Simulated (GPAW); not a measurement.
Runs of GPAW 26.7.0 on TaNbCN. Symmetry: R3m, No. 160, trigonal system. The conventional cell has a = 3.165 Å, b = 3.165 Å, c = 15.575 Å, α = 90.00°, β = 90.00°, γ = 120.00°. Ta (site symmetry 3m) has 3 C at 2.17 Å and 3 N at 2.26 Å as nearest neighbours. Nb (site symmetry 3m) has 3 C at 2.19 Å and 3 N at 2.35 Å as nearest neighbours. Around N (site symmetry 3m) lie 3 Ta at 2.26 Å and 3 Nb at 2.35 Å. C (site symmetry 3m) is surrounded by 3 Ta at 2.17 Å and 3 Nb at 2.19 Å. The cell comes from a database or a generator and needn't be the stable form of this composition.

| task | level | potentials or basis | k mesh | cutoff (eV) | maxiter | band path | band points | convergence | gap on the mesh (eV) | pressure (GPa) | largest force (eV/Å) |
| --- | --- | --- | --- | --- | --- | --- | --- | --- | --- | --- | --- |
| single point | PBEsol | PAW data sets generated in the run's folder for this functional, pw | 10 × 10 × 10 | 800 | 150 | - | - | - | none | -12.0 | 0.30 |
| band structure | LDA | the program's PAW data sets (release 1.2.1) made for this functional, pw | 7 × 7 × 7 | 800 | 150 | GLB1,BZGX,QFP1Z,LP | 100 | - | - | -18.5 | (b) |
| band structure | PBEsol | PAW data sets generated in the run's folder for this functional, pw | 7 × 7 × 7 | 800 | 150 | GLB1,BZGX,QFP1Z,LP | 100 | - | - | -12.0 | 0.33 |
| single point | LDA | the program's PAW data sets (release 1.2.1) made for this functional, pw | 8 × 8 × 8 | 600 | 120 | - | - | default | none | -21.5 | (a) |

Alike in all rows: no spin polarisation; cell as given; smearing fermi-dirac 0.05 eV.

Estimate the missing entries.

(a) 0.26; (b) 0.27.

Caveats: the cutoff is short for stress and forces, so pressures can be off by a GPa or more (some runs); so large a pressure means that the cell lies far from this level's equilibrium, or that cutoff or potentials fall short (some runs).

A k mesh can miss the band edges, and the runs leave out spin-orbit coupling on Nb, Ta.

A gap of «none» marks a metal or a gap under the smearing width.

Not every run made on this cell is shown here.

Wall-clock times with 4 atoms in the input: LDA single point, 2 min; PBEsol band structure, 5.1 min; LDA band structure, 5.7 min; PBEsol single point, 6.1 min. They ran on one thread of various Arm Neoverse and Intel Xeon processors. The times give a sense of scale, and aren't a controlled comparison. The hosts were shared with other jobs.
